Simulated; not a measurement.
# SrB6: one candidate of a structure search, part 3 of 3

The task: take a trial cell of SrB6 to zero force and stress.

DFT PBE, scalar-relativistic, plane waves, PAW. The steps go on from the part before.

### Step 4. Final relaxation

The end of the coarse run is made exact in the group found at a tolerance of 0.06 Å and reduced to its primitive cell.

The input, input.yaml:

```yaml
crystal:
  lattice:
    - [-3.4241521087, 3.4241521087, 3.4241521087]
    - [3.4241521087, -3.4241521087, 3.4241521087]
    - [3.4241521087, 3.4241521087, -3.4241521087]
  atoms:
    - { symbol: Sr, position: [0.0, 0.0, 0.0] }
    - { symbol: B, position: [0.0, 0.6164019183, 0.6164019183] }
    - { symbol: B, position: [0.0, 0.3835980817, 0.3835980817] }
    - { symbol: B, position: [0.6164019183, 0.6164019183, 0.0] }
    - { symbol: B, position: [0.3835980817, 0.3835980817, 0.0] }
    - { symbol: B, position: [0.6164019183, 0.0, 0.6164019183] }
    - { symbol: B, position: [0.3835980817, 0.0, 0.3835980817] }
basis:
  ecutwfc: 420
kpoints:
  mp_grid: { grid: [8, 8, 8] }
hamiltonian:
  xc: pbe
scf:
  occupations: { method: gaussian, width: 0.1 }
output:
  forces: true
  stress: true
  eigenvalues: true
relax:
  adjacent_minimum: "off"
  f_tol: 0.01
  max_steps: 80
  cell: { stress_tol: 0.05 }
```

Launch:

```console
$ dft run input.yaml --threads 1 --pin off --max-ram 2048MiB --backend cpu --events-out ev --progress --plain --runs-dir out
```

What it wrote:

```text
Warning: RAYON_NUM_THREADS=1 ignored (pool sized by the plan → 1); use --threads N
Engine: dft, x86_64-unknown-linux-gnu
Pseudopotentials: kind: paw
Pseudopotential: Sr, paw, valence charge 10, recommended cutoff 420 eV (normal), Sr.paw
Pseudopotential: B, paw, valence charge 3, recommended cutoff 420 eV (normal), B.paw
Functional definition: PBE
  parameter kappa = 0.804
  parameter beta = 0.06672455060314922
  exchange = pbe_x(kappa = kappa, mu = beta*pi^2/3)
  correlation = pbe_c(beta = beta)
Crystal: 7 atoms, lattice volume = 160.590 Å³
Basis set: ecut = 420 eV, 3103 PW (Γ), exchange–correlation on 80×80×80 points (8 copies of the dense FFT grid, shifted against one another)
Bands: 21, of which v1, the nominal top of the filled ones, is band 14 counted from 1 (13 counted from 0)
Symmetry: 48 space group operations
Space group: Im-3m (ITA 229), of the structure as read, at distance tolerance 5.4e-5 Å
k-points: 29 of 512
Non-local potential: Sr, projectors of the file, l = 0: 3, l = 1: 2, l = 2: 2
Non-local potential: B, projectors of the file, l = 0: 2, l = 1: 2, l = 2: 1
PAW form: soft (Blöchl's): semilocal exchange-correlation on the pseudo side does not see the compensation charge
PAW one-centre angular grid: Sr, 110 points (default); XC on 64 Gauss nodes
PAW one-centre angular grid: B, 110 points (default); XC on 64 Gauss nodes
Initial density: superposition of atomic densities (neutral atoms: chi_scale 0, normalization atom), corrected by the library's trained network
Initial wavefunctions: pseudopotential atomic-orbital guess
Functional: x = pbe(κ = 0.804, μ = 0.2195149727645171), c = pbe(β = 0.06672455060314922)
SCF iter   1: F=—  HF=-4460.154217 eV  |F-HF|=—  |Δ(HF+E_count)|=         —  Δρ=5.94e-3  dr2=1.36e-1  ethr=1.77e-3  ⟨swp⟩=6.6  Hψ=3786  notcnv=0
preconditioner: auto → Kerker (q_TF=auto, 2.039 Å⁻¹)  [metal: Δε(μ)=0.032 eV  Ē_g=4.708 eV  σ=0.100 eV  W_gap=0.18  n_scr=18 (ndim 8)  ℏωp=13.1 eV  f_vac=0.001  D(μ)=4.81/eV (n_scr^D=42)]
SCF iter   2: F=—  HF=-4460.143300 eV  |F-HF|=—  |Δ(HF+E_count)|=   1.09e-2  Δρ=3.85e-3  dr2=5.95e-2  ethr=4.86e-4  ⟨swp⟩=1.2  Hψ=852  notcnv=0  defer=7
SCF iter   3: F=—  HF=-4460.140682 eV  |F-HF|=—  |Δ(HF+E_count)|=   2.62e-3  Δρ=8.50e-4  dr2=1.50e-3  ethr=2.13e-4  ⟨swp⟩=2.2  Hψ=940  notcnv=0  defer=9
SCF iter   4: F=—  HF=-4460.142377 eV  |F-HF|=—  |Δ(HF+E_count)|=   1.70e-3  Δρ=2.65e-4  dr2=1.65e-4  ethr=5.37e-6  ⟨swp⟩=2.0  Hψ=776  notcnv=0  defer=9
SCF iter   5: F=—  HF=-4460.142511 eV  |F-HF|=—  |Δ(HF+E_count)|=   1.34e-4  Δρ=1.14e-4  dr2=2.71e-5  ethr=5.89e-7  ⟨swp⟩=2.1  Hψ=787  notcnv=0  defer=9
SCF iter   6: F=—  HF=-4460.142550 eV  |F-HF|=—  |Δ(HF+E_count)|=   3.93e-5  Δρ=1.77e-5  dr2=3.41e-7  ethr=9.67e-8  ⟨swp⟩=2.1  Hψ=886  notcnv=0  defer=9
SCF iter   7: F=-4460.142551 eV  HF=-4460.142551 eV  |F-HF|=1.73e-8  |Δ(HF+E_count)|=   6.16e-7  Δρ=2.89e-6  dr2=9.53e-9  ethr=3.57e-10  ⟨swp⟩=12.2  Hψ=4083  notcnv=0
SCF 1 converged in 7 iterations: F = -4460.142551 eV  dr2 = 9.53e-9
relax step   1: F+E_penalty+E_count = -4460.14255096 eV  Δ(F+E_penalty+E_count) = +0.000e0 eV  max|allowed force component| = 1.117e-3 eV/Å  Δτ_max = 0.0000 Å  P = +0.258 GPa  Ω = 160.590 Å³  (7 SCF iters, dr2 threshold 1.00e-7 eV, accepted)
Crystal: 7 atoms, lattice volume = 162.868 Å³
Basis set: ecut = 420 eV, 3151 PW (Γ), exchange–correlation on 80×80×80 points (8 copies of the dense FFT grid, shifted against one another)
Initial density: handed on by an earlier stage of this run
Initial wavefunctions: those handed on with the density
iter 1 solved again at ethr=9.07e-6 eV; its pass at ethr=3.10e-3 eV (dr2=2.54e-3 eV) is discarded
SCF iter   1: F=—  HF=-4460.143615 eV  |F-HF|=—  |Δ(HF+E_count)|=         —  Δρ=9.20e-4  dr2=2.53e-3  ethr=9.07e-6  ⟨swp⟩=2.1  Hψ=3699  notcnv=0
preconditioner: auto → Kerker (q_TF=auto, 2.034 Å⁻¹)  [metal: Δε(μ)=0.028 eV  Ē_g=4.714 eV  σ=0.100 eV  W_gap=0.16  n_scr=18 (ndim 8)  ℏωp=13.0 eV  f_vac=0.000  D(μ)=4.85/eV (n_scr^D=42)]
SCF iter   2: F=—  HF=-4460.143153 eV  |F-HF|=—  |Δ(HF+E_count)|=   4.62e-4  Δρ=5.16e-4  dr2=9.93e-4  ethr=9.04e-6  ⟨swp⟩=1.0  Hψ=609  notcnv=0
SCF iter   3: F=—  HF=-4460.142853 eV  |F-HF|=—  |Δ(HF+E_count)|=   3.01e-4  Δρ=1.37e-4  dr2=3.47e-5  ethr=3.55e-6  ⟨swp⟩=2.7  Hψ=918  notcnv=0
SCF iter   4: F=—  HF=-4460.142863 eV  |F-HF|=—  |Δ(HF+E_count)|=   1.03e-5  Δρ=2.16e-5  dr2=1.23e-6  ethr=1.24e-7  ⟨swp⟩=2.6  Hψ=961  notcnv=0
iter 5 did not close the SCF: its close was put off for the readings that it lacked (scf_convergence_deferred on its scf_iter line)
SCF iter   5: F=-4460.142865 eV  HF=-4460.142864 eV  |F-HF|=1.92e-7  |Δ(HF+E_count)|=   1.21e-6  Δρ=6.90e-6  dr2=1.34e-7  ethr=4.41e-9  ⟨swp⟩=2.2  Hψ=946  notcnv=0
SCF iter   6: F=-4460.142865 eV  HF=-4460.142865 eV  |F-HF|=1.34e-8  |Δ(HF+E_count)|=   2.14e-7  Δρ=1.81e-6  dr2=1.06e-8  ethr=4.77e-10  ⟨swp⟩=4.6  Hψ=3245  notcnv=0
SCF 2 converged in 6 iterations: F = -4460.142865 eV  dr2 = 1.06e-8
relax step   2: F+E_penalty+E_count = -4460.14286462 eV  Δ(F+E_penalty+E_count) = -3.137e-4 eV  max|allowed force component| = 5.525e-2 eV/Å  Δτ_max = 0.0035 Å  P = -0.009 GPa  Ω = 162.868 Å³  energy of the carried Pulay correction = -8.612e-4 eV  (6 SCF iters, dr2 threshold 1.67e-7 eV, accepted)
Crystal: 7 atoms, lattice volume = 162.381 Å³
iter 1 solved again at ethr=6.93e-7 eV; its pass at ethr=3.10e-3 eV (dr2=1.94e-4 eV) is discarded
SCF iter   1: F=—  HF=-4460.143371 eV  |F-HF|=—  |Δ(HF+E_count)|=         —  Δρ=2.35e-4  dr2=2.03e-4  ethr=6.93e-7  ⟨swp⟩=2.3  Hψ=3605  notcnv=0
preconditioner: auto → Kerker (q_TF=auto, 2.035 Å⁻¹)  [metal: Δε(μ)=0.036 eV  Ē_g=4.716 eV  σ=0.100 eV  W_gap=0.20  n_scr=18 (ndim 8)  ℏωp=13.0 eV  f_vac=0.000  D(μ)=4.87/eV (n_scr^D=42)]
SCF iter   2: F=—  HF=-4460.143339 eV  |F-HF|=—  |Δ(HF+E_count)|=   3.17e-5  Δρ=1.31e-4  dr2=7.41e-5  ethr=6.93e-7  ⟨swp⟩=1.0  Hψ=609  notcnv=0
SCF iter   3: F=—  HF=-4460.143323 eV  |F-HF|=—  |Δ(HF+E_count)|=   1.67e-5  Δρ=3.27e-5  dr2=2.08e-6  ethr=2.65e-7  ⟨swp⟩=2.0  Hψ=802  notcnv=0
iter 4 did not close the SCF: its close was put off for the readings that it lacked (scf_convergence_deferred on its scf_iter line)
SCF iter   4: F=-4460.143323 eV  HF=-4460.143323 eV  |F-HF|=5.56e-8  |Δ(HF+E_count)|=   2.15e-7  Δρ=5.28e-6  dr2=7.25e-8  ethr=7.42e-9  ⟨swp⟩=2.9  Hψ=1065  notcnv=0
iter 5 did not close the SCF: its close was put off for the readings that it lacked (scf_convergence_deferred on its scf_iter line)
SCF iter   5: F=-4460.143323 eV  HF=-4460.143323 eV  |F-HF|=7.04e-9  |Δ(HF+E_count)|=   6.30e-8  Δρ=1.47e-6  dr2=5.93e-9  ethr=2.59e-10  ⟨swp⟩=2.4  Hψ=946  notcnv=0
SCF iter   6: F=-4460.143323 eV  HF=-4460.143323 eV  |F-HF|=5.69e-10  |Δ(HF+E_count)|=   8.04e-9  Δρ=3.76e-7  dr2=4.02e-10  ethr=2.12e-11  ⟨swp⟩=2.9  Hψ=2386  notcnv=0
SCF 3 converged in 6 iterations: F = -4460.143323 eV  dr2 = 4.02e-10
relax step   3: F+E_penalty+E_count = -4460.14332298 eV  Δ(F+E_penalty+E_count) = -4.584e-4 eV  max|allowed force component| = 7.842e-3 eV/Å  Δτ_max = 0.0015 Å  P = +0.011 GPa  Ω = 162.381 Å³  energy of the carried Pulay correction = -6.782e-4 eV  (6 SCF iters, dr2 threshold 1.91e-7 eV, accepted)
Initial wavefunctions: pseudopotential atomic-orbital guess (no wavefunctions were taken with the density)
iter 1 solved again at ethr=3.84e-7 eV; its pass at ethr=3.10e-3 eV (dr2=1.07e-4 eV) is discarded
SCF iter   1: F=—  HF=-4460.144031 eV  |F-HF|=—  |Δ(HF+E_count)|=         —  Δρ=1.28e-5  dr2=3.72e-8  ethr=3.84e-7  ⟨swp⟩=4.2  Hψ=5729  notcnv=0
eigensolver tolerance schedule: the retry pair's looser diagonalisation over-reported the residual by 2886.61 of it (diagonalisation noise at 0.56 of the residual, at the tolerance the schedule requests for it); recorded, not acted on — ethr = c·dr2/N_el stays at c = 1.0e-1
preconditioner: auto → Kerker (q_TF=auto, 2.035 Å⁻¹)  [metal: Δε(μ)=0.036 eV  Ē_g=4.717 eV  σ=0.100 eV  W_gap=0.20  n_scr=18 (ndim 8)  ℏωp=13.0 eV  f_vac=0.000  D(μ)=4.86/eV (n_scr^D=42)]
SCF iter   2: F=—  HF=-4460.144034 eV  |F-HF|=—  |Δ(HF+E_count)|=   2.81e-6  Δρ=6.70e-6  dr2=8.57e-9  ethr=1.33e-10  ⟨swp⟩=3.7  Hψ=1490  notcnv=0
SCF iter   3: F=—  HF=-4460.144034 eV  |F-HF|=—  |Δ(HF+E_count)|=   1.55e-7  Δρ=2.12e-6  dr2=9.20e-10  ethr=3.06e-11  ⟨swp⟩=2.0  Hψ=910  notcnv=0
iter 4 did not close the SCF: its close was put off for the readings that it lacked (scf_convergence_deferred on its scf_iter line)
SCF iter   4: F=-4460.144034 eV  HF=-4460.144034 eV  |F-HF|=5.64e-11  |Δ(HF+E_count)|=   1.63e-8  Δρ=1.96e-7  dr2=5.19e-11  ethr=3.29e-12  ⟨swp⟩=2.0  Hψ=930  notcnv=0
iter 5 did not close the SCF: its close was put off for the readings that it lacked (scf_convergence_deferred on its scf_iter line)
SCF iter   5: F=-4460.144034 eV  HF=-4460.144034 eV  |F-HF|=5.46e-12  |Δ(HF+E_count)|=  5.91e-11  Δρ=5.19e-8  dr2=7.38e-12  ethr=1.00e-12  ⟨swp⟩=1.1  Hψ=624  notcnv=0
SCF iter   6: F=-4460.144034 eV  HF=-4460.144034 eV  |F-HF|=9.09e-13  |Δ(HF+E_count)|=  8.19e-12  Δρ=1.11e-8  dr2=3.58e-13  ethr=1.00e-12  ⟨swp⟩=4.7  Hψ=2727  notcnv=0
SCF 4 converged in 6 iterations: F = -4460.144034 eV  dr2 = 3.58e-13
relax step   4: F+E_penalty+E_count = -4460.14403404 eV  Δ(F+E_penalty+E_count) = -7.111e-4 eV  max|allowed force component| = 7.836e-3 eV/Å  Δτ_max = 0.0000 Å  P = +0.015 GPa  Ω = 162.381 Å³  stress off target by 1.54e-2 GPa  SCF on the basis re-selected at this cell (its energy is not comparable with the rows above)  (6 SCF iters)
basis re-selected at this cell: Δ(F+E_penalty+E_count) = -7.111e-4 eV, ΔP = +0.005 GPa vs the last step (what re-selecting the basis moved, of the pressure what is left beyond the Pulay correction that the steps carried, after the strain that the cell walked since its last selection, with what the two solves' SCF thresholds leave and, on support functions, any second-order correction that the steps lacked; it is no measure of the basis error at this ecutwfc). This SCF's stress stands 1.54e-2 GPa from its target on what of the cell is left free (relax.cell.stress_tol is 5.00e-2 GPa) and its largest allowed force component is 7.84e-3 eV/Å (relax.f_tol is 1.00e-2 eV/Å): within both
SCF converged after 6 iterations
Free energy (F): -4460.144034 eV
Harris-Foulkes:  -4460.144034 eV  (|F-HF|=9.09e-13)
Internal energy: -4460.119751 eV  (E = F + TS)
E sigma→0 (E₀):  -4460.131893 eV
Entropy (-TS):   -0.024283 eV (-3.469 meV/atom)
Fermi energy:    1.187074 eV
--- Per-component energies (eV) ---
  E_band       = -187.441358
  E_kinetic    = 475.532105
  E_local      = -1167.279484  (includes V_loc(G=0)·N_el)
  E_nonlocal   = 292.971704
  E_hartree    = 313.265113
  E_xc         = -342.387856
  E_vxc        = -359.009564  (∫ρ·V_xc dr)
  E_paw        = -3165.656746  (= ΣΔE_a)
  E_vpaw       = -56.186330  (= ΣTr[D̂ρ^β])
  E_aug_tail   = -0.000012  (compensation charges beyond the density's cutoff)
  E_ewald      = -866.564576
  E_smearing   = -0.024283  (= −TS)
  E_closure    = 0.000000  (closes the sum)
  Σ components = -4460.144034   (vs F -4460.144034, Δ=0.00e0)
--- Forces (eV/Å), atoms counted from 1 ---
  atom   1  Sr     0.00000000    -0.00000000    -0.00000000
  atom   2  B      0.00783643    -0.00000000    -0.00000000
  atom   3  B     -0.00783643     0.00000000     0.00000000
  atom   4  B     -0.00000000    -0.00000000     0.00783643
  atom   5  B     -0.00000000    -0.00000000    -0.00783643
  atom   6  B      0.00000000     0.00783643     0.00000000
  atom   7  B     -0.00000000    -0.00783643     0.00000000
  max |Σ_I F_I| component: 6.42e-17 eV/Å
--- Stress (GPa, compression-positive) ---
        0.015425      -0.000000       0.000000
        0.000000       0.015425       0.000000
       -0.000000      -0.000000       0.015425
  P = ⅓ Tr σ = 0.0154 GPa (0.154 kbar)
--- Band table (eV; the first three rows and the last of 29) ---
  k-point 0: bands = ["-31.9305", "-14.1592", "-14.1592", "-14.1592", "-6.9676", "-5.7439", "-5.7439", "-0.2585", "-0.2585", "-0.2585", "-0.2497", "0.3165", "0.3165", "0.3165", "0.9901", "0.9901", "2.8812", "2.8812", "2.8812", "3.0502", "3.0502"]
  k-point 1: bands = ["-31.9304", "-14.1604", "-14.1595", "-14.1593", "-6.9178", "-5.7850", "-5.7448", "-0.8258", "-0.3892", "-0.2842", "0.2259", "0.2368", "0.3108", "0.4093", "1.0709", "1.1628", "2.7142", "2.7950", "2.8311", "3.2499", "3.2622"]
  k-point 2: bands = ["-31.9304", "-14.1634", "-14.1601", "-14.1596", "-6.7784", "-5.9020", "-5.7467", "-1.3447", "-0.6286", "-0.3419", "0.0720", "0.3282", "0.5090", "0.6833", "1.2731", "1.4981", "2.4160", "2.5469", "2.7940", "3.7098", "3.8104"]
  k-point 28: bands = ["-31.9303", "-14.1636", "-14.1636", "-14.1636", "-6.3995", "-6.3995", "-5.6048", "-1.0654", "-1.0654", "-1.0654", "0.0675", "0.8835", "0.8835", "0.8835", "0.8981", "0.8981", "3.0377", "3.0377", "3.0377", "4.0231", "4.0231"]
--- Relaxed structure (3 steps of the walk, 3 accepted, 1 SCFs on fresh bases) ---
  F+E_penalty+E_count = -4460.14403404 eV   max|allowed force component| = 7.836e-3 eV/Å   (the final SCF, on the basis selected at the relaxed cell)
  cell:  # Å, volume = 162.3810 Å³
    - [-3.43683274024659, 3.43683274024659, 3.43683274024659]
    - [3.43683274024659, -3.43683274024659, 3.43683274024659]
    - [3.43683274024659, 3.43683274024659, -3.43683274024659]
  atoms:
    - { symbol: Sr, position: [2.2616697466104974e-20, -2.261669746610444e-20, -1.809335797288347e-20] }
    - { symbol: B, position: [2.2616697466105326e-20, 0.6161029584029178, 0.6161029584029178] }
    - { symbol: B, position: [2.2616697466104703e-20, 0.3838970415970823, 0.3838970415970823] }
    - { symbol: B, position: [0.6161029584029178, 0.6161029584029178, -1.809335797288437e-20] }
    - { symbol: B, position: [0.3838970415970823, 0.3838970415970823, -1.8093357972884106e-20] }
    - { symbol: B, position: [0.6161029584029178, -2.2616697466104306e-20, 0.6161029584029178] }
    - { symbol: B, position: [0.3838970415970823, -2.2616697466105043e-20, 0.3838970415970823] }
```

Run time: 24 s. Hardware: 1 thread of Intel Xeon Platinum 8259CL at 2.50GHz (Skylake/Cascade Lake), shared host; peak memory 0.49 GiB.

Step by step:

```
step  energy from step 1 (eV/cell)  largest force component (eV/Å)  pressure (GPa)  volume (Å³)
   1                        0.0000                          0.0011            0.26       160.59
   2                       -0.0003                          0.0553           -0.01       162.87
   3                       -0.0008                          0.0078            0.01       162.38
   4                       -0.0015                          0.0078            0.02       162.38
```

Step 1 is the start. Step 4 repeats the geometry before it on a plane-wave basis chosen anew for that cell, so its energy need not be comparable with the rows above.

Lengths and angles in the start's conventional setting:

|  | before | after | change |
| --- | --- | --- | --- |
| a (Å) | 6.848 | 6.874 | +0.4 % |
| b (Å) | 6.848 | 6.874 | +0.4 % |
| c (Å) | 6.848 | 6.874 | +0.4 % |
| volume (Å³/atom) | 22.94 | 23.20 | +1.1 % |
| shortest distance (Å) | 1.594 | 1.596 | +0.1 % |
| space group (0.01 Å) | Im-3m | Im-3m | same |

Forces and stress were held to the start's 48 operations: a distortion of lower symmetry was not tested.

### Step 5. A run with other settings

The input, input.yaml:

```yaml
crystal:
  lattice:
    - [-3.4368327402, 3.4368327402, 3.4368327402]
    - [3.4368327402, -3.4368327402, 3.4368327402]
    - [3.4368327402, 3.4368327402, -3.4368327402]
  atoms:
    - { symbol: Sr, position: [0.0, 0.0, 0.0] }
    - { symbol: B, position: [0.0, 0.6161029584, 0.6161029584] }
    - { symbol: B, position: [0.0, 0.3838970416, 0.3838970416] }
    - { symbol: B, position: [0.6161029584, 0.6161029584, 0.0] }
    - { symbol: B, position: [0.3838970416, 0.3838970416, 0.0] }
    - { symbol: B, position: [0.6161029584, 0.0, 0.6161029584] }
    - { symbol: B, position: [0.3838970416, 0.0, 0.3838970416] }
basis:
  ecutwfc: 420
kpoints:
  mp_grid: { grid: [8, 7, 9] }
hamiltonian:
  xc: pbe
scf:
  occupations: { method: gaussian, width: 0.1 }
  max_iter: 75
output:
  forces: true
  eigenvalues: true
  stress: true
```

Launch:

```console
$ dft run input.yaml --threads 1 --pin off --max-ram 2048MiB --backend cpu --events-out ev --progress --plain --runs-dir out
```

What it wrote, cut to the lines that bear on the results:

```text
Warning: crystal.symmetry: narrowed to the stabiliser of the k-point mesh — unitary ops 48 → 2; excluded 46 operations that carry a point of the 8×7×9 mesh (shift [0, 0, 0]) off the mesh (the run samples exactly the mesh kpoints.mp_grid names, as under crystal.symmetry.detect: false, and [...]
Warning: RAYON_NUM_THREADS=1 ignored (pool sized by the plan → 1); use --threads N
[...]
[... 3 set-up lines as earlier in the session ...]
[...]
  atom   5  B     -0.00108492    -0.00062658    -0.00946840
  atom   6  B     -0.00262257     0.00678540     0.00330809
  atom   7  B      0.00262257    -0.00678540    -0.00330809
[...]
--- Stress (GPa, compression-positive) ---
        0.020277      -0.003618       0.001650
       -0.003618       0.002409      -0.002374
        0.001650      -0.002374       0.021551
  P = ⅓ Tr σ = 0.0147 GPa (0.147 kbar)
--- Band table (eV; the first three rows and the last of 253) ---
  k-point 0: bands = ["-31.9298", "-14.1589", "-14.1586", "-14.1583", "-6.9677", "-5.7443", "-5.7435", "-0.2587", "-0.2585", "-0.2584", "-0.2497", "0.3159", "0.3162", "0.3171", "0.9902", "0.9903", "2.8806", "2.8808", "2.8816", "3.0498", "3.0501"]
[...]
```

Run time: 45 s. Hardware: 1 thread of Intel Xeon Platinum 8259CL at 2.50GHz (Skylake/Cascade Lake), shared host; peak memory 0.9 GiB.

### Step 6. Can this result be trusted?

This run ends as converged, with warnings (symmetry narrowed by mesh). Its log warns: «crystal.symmetry: narrowed to the stabiliser of the k-point mesh — unitary ops 48 → 2; excluded 46 operations that carry a point of the 8×7×9 mesh (shift [0, 0 ...»

The suspect setting: kpoints.mp_grid.grid is [8, 7, 9]. What could go wrong: uneven k-mesh. Here it did no harm, as the sound run's energy shows (within 1 meV an atom).

The way back: set kpoints.mp_grid.grid to [8, 8, 8].

```
    run     ending  energy change  pressure (GPa)  gap (eV)  force (eV/Å)  cycles  time
 step 4  converged              0             0.0      0.00          0.01       -  24 s
altered  converged  +0.3 meV/atom             0.0      0.00          0.01       7  45 s
```

Changing the k-point mesh hardly moves the energy: +0.3 meV/atom.

### Step 7. Results

This closing draws on all 3 parts. Changes of volume or cell count from the first structure of part 1.

```
                              quantity                                                                      value
symmetry at the end (tolerance 0.05 Å)                                                space group Im-3m (No. 229)
                     conventional cell  a = 6.874 Å, b = 6.874 Å, c = 6.874 Å, α = 90.00°, β = 90.00°, γ = 90.00°
                                volume                                                              23.20 Å³/atom
              energy over the elements                                                              +2.80 eV/atom
                       gap on the mesh                                                               none (metal)
```

What this shows: The symmetry goes from space group I4/mmm (No. 139) to space group Im-3m (No. 229), and the volume per atom grows by 58.8 % from the first guess. With a positive formation energy it can't be a ground state. No finished test with a distortion of lower symmetry is shown, so the end may be a saddle point.
